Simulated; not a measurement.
## MoPd: the effect of functional

MoPd:

```
CELL_PARAMETERS angstrom
2.77514 0.00000 0.00000
-1.38757 2.40335 0.00000
0.00000 0.00000 4.53572
ATOMIC_POSITIONS crystal
Pd 0.33333 0.66667 0.00000
Mo 0.66667 0.33333 0.50000
```

The cell comes from a database or a generator and needn't be the stable form of this composition.

The cell isn't the ideal one: volume scaled by 0.98.

Alike in all runs:

| Quantity | Value |
| --- | --- |
| Program | unnamed code |
| Task | single point |
| Potentials or basis | all-electron LAPW, scalar-relativistic |
| Basis error allowed | 0.001 eV/atom |
| k mesh | 11 × 11 × 6 |
| Occupations | fermi-dirac, width 0.05 eV |
| Spin | no spin polarisation |

| functional | cutoff | pressure (GPa) |
| --- | --- | --- |
| LDA | 261 eV (chosen from the basis error) | -11.3 |
| PBEsol | 262 eV (chosen from the basis error) | ? |
| r2SCAN | 262 eV (chosen from the basis error) | -1.8 |

Question: What does the run with functional PBEsol give?

Answer: Pressure -6.2 GPa.

Wall times with 2 atoms in the input: PBEsol single point, 48 s; LDA single point, 62 s; r2SCAN single point, 68 s. They ran on one thread of Intel Xeon at 2.7 GHz. The times give a sense of scale, and aren't a controlled comparison. The hosts were shared with other jobs. The program was a development build.
